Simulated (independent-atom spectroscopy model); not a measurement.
# Characterising CeCr2Si2C on paper

What would one expect for CeCr2Si2C? Wanted: its electron mean free paths, its X-ray refractive index and its thin-foil X-ray spectrum.

The numbers are computed with independent-atom spectroscopy model (version 2): independent atoms, textbook formulas over atomic cross sections; no chemical shifts or fine structure; level and line energies, yields and scattering factors come from tables.

## Step 1: The sample

| Quantity | Value |
| --- | --- |
| formula | CeCr2Si2C |
| density | 6.088 g/cm³ (from a deposited cell) |
| molar mass | 312.29 g/mol |
| atoms per volume | 70.4 per nm³ |

| element | atoms (%) | mass (%) |
| --- | --- | --- |
| Ce | 16.7 | 44.9 |
| Cr | 33.3 | 33.3 |
| Si | 33.3 | 18.0 |
| C | 16.7 | 3.8 |

## Step 2: Inelastic and elastic paths

Model: electron mean free paths: inelastic by TPP-2M with the stated gap parameter, elastic and transport from Dirac partial-wave cross sections of free atoms, attenuation length as the inelastic path times 1 - 0.738 albedo.

Given to the script:

```json
{
  "elements": ["Ce", "Cr", "Si", "C"],
  "counts": [1, 2, 2, 1],
  "density": 6.088,
  "electron_energy": [100.0, 200.0, 500.0, 533.0, 1000.0, 1200.0, 7190.0, 10000.0],
  "valence_electrons": 33,
  "tpp_gap_parameter": 0.0
}
```

Units: density in g/cm³, electron_energy in eV, tpp_gap_parameter in eV.

## Step 3: X-ray refractive index

Model: refractive index n = 1 - delta + i beta from Henke atomic scattering factors, independent atoms (rough under about 100 eV); 1/e length of the intensity, critical angle sqrt(2 delta) where beta is under 0.3 delta.

Given to the script:

```json
{
  "elements": ["Ce", "Cr", "Si", "C"],
  "counts": [1, 2, 2, 1],
  "density": 6.088,
  "photon_energy": [53.4, 65.5, 245.0, 377.0, 929.7, 1253.6, 2984.3, 4510.8, 8047.8, 12398.4]
}
```

Units: density in g/cm³, photon_energy in eV.

## Step 4: EDX spectrum in the electron microscope

Model: thin-foil X-ray emission: photons = atoms x relativistic binary-encounter-Bethe cross section (averaged denominator) with Coster-Kronig feeding x tabulated yield and branching; no absorption or detector response; main K, L (from Ca) and M (from Gd) lines over 0.5 percent, close pairs merged.

Given to the script:

```json
{
  "elements": ["Ce", "Cr", "Si", "C"],
  "counts": [1, 2, 2, 1],
  "density": 6.088,
  "beam_energy": 200.0,
  "range_end": 20
}
```

Units: density in g/cm³, beam_energy in keV, range_end in keV.

What does the calculation give? Wanted: free-electron plasmon energy; strongest thin-foil line.

**Answer**, as computed:

```
                    quantity                value
   inelastic path at 1000 eV              1.86 nm
    attenuation length there              1.52 nm
free-electron plasmon energy              23.1 eV
            δ, β at 12398 eV   7.43e-06, 3.98e-07
      1/e length at 12398 eV              20.0 μm
        critical angle there               0.221°
    strongest thin-foil line  Cr Kα1+2, 5.412 keV
```

Three attenuation lengths at 1000 eV make 4.6 nm, the depth that gives 95 % of the signal at normal exit. Above that the inelastic path grows about as energy to the power 0.81. With the gap parameter at zero the paths are too short if the compound is an insulator. From 53.40 to 12398 eV the 1/e length grows by a factor of 890. The strongest feature of the thin-foil spectrum is Cr Kα1+2 at 5.412 keV. With 33 % of the atoms, Cr carries 50 % of the listed signal. Si Kα1+2 follows closely at 83 %. Ce Lβ3 and Cr Kα1+2 lie only 48 eV apart and may overlap, as may others. Bonding is absent from the model, so shifts and fine structure near edges are missing.
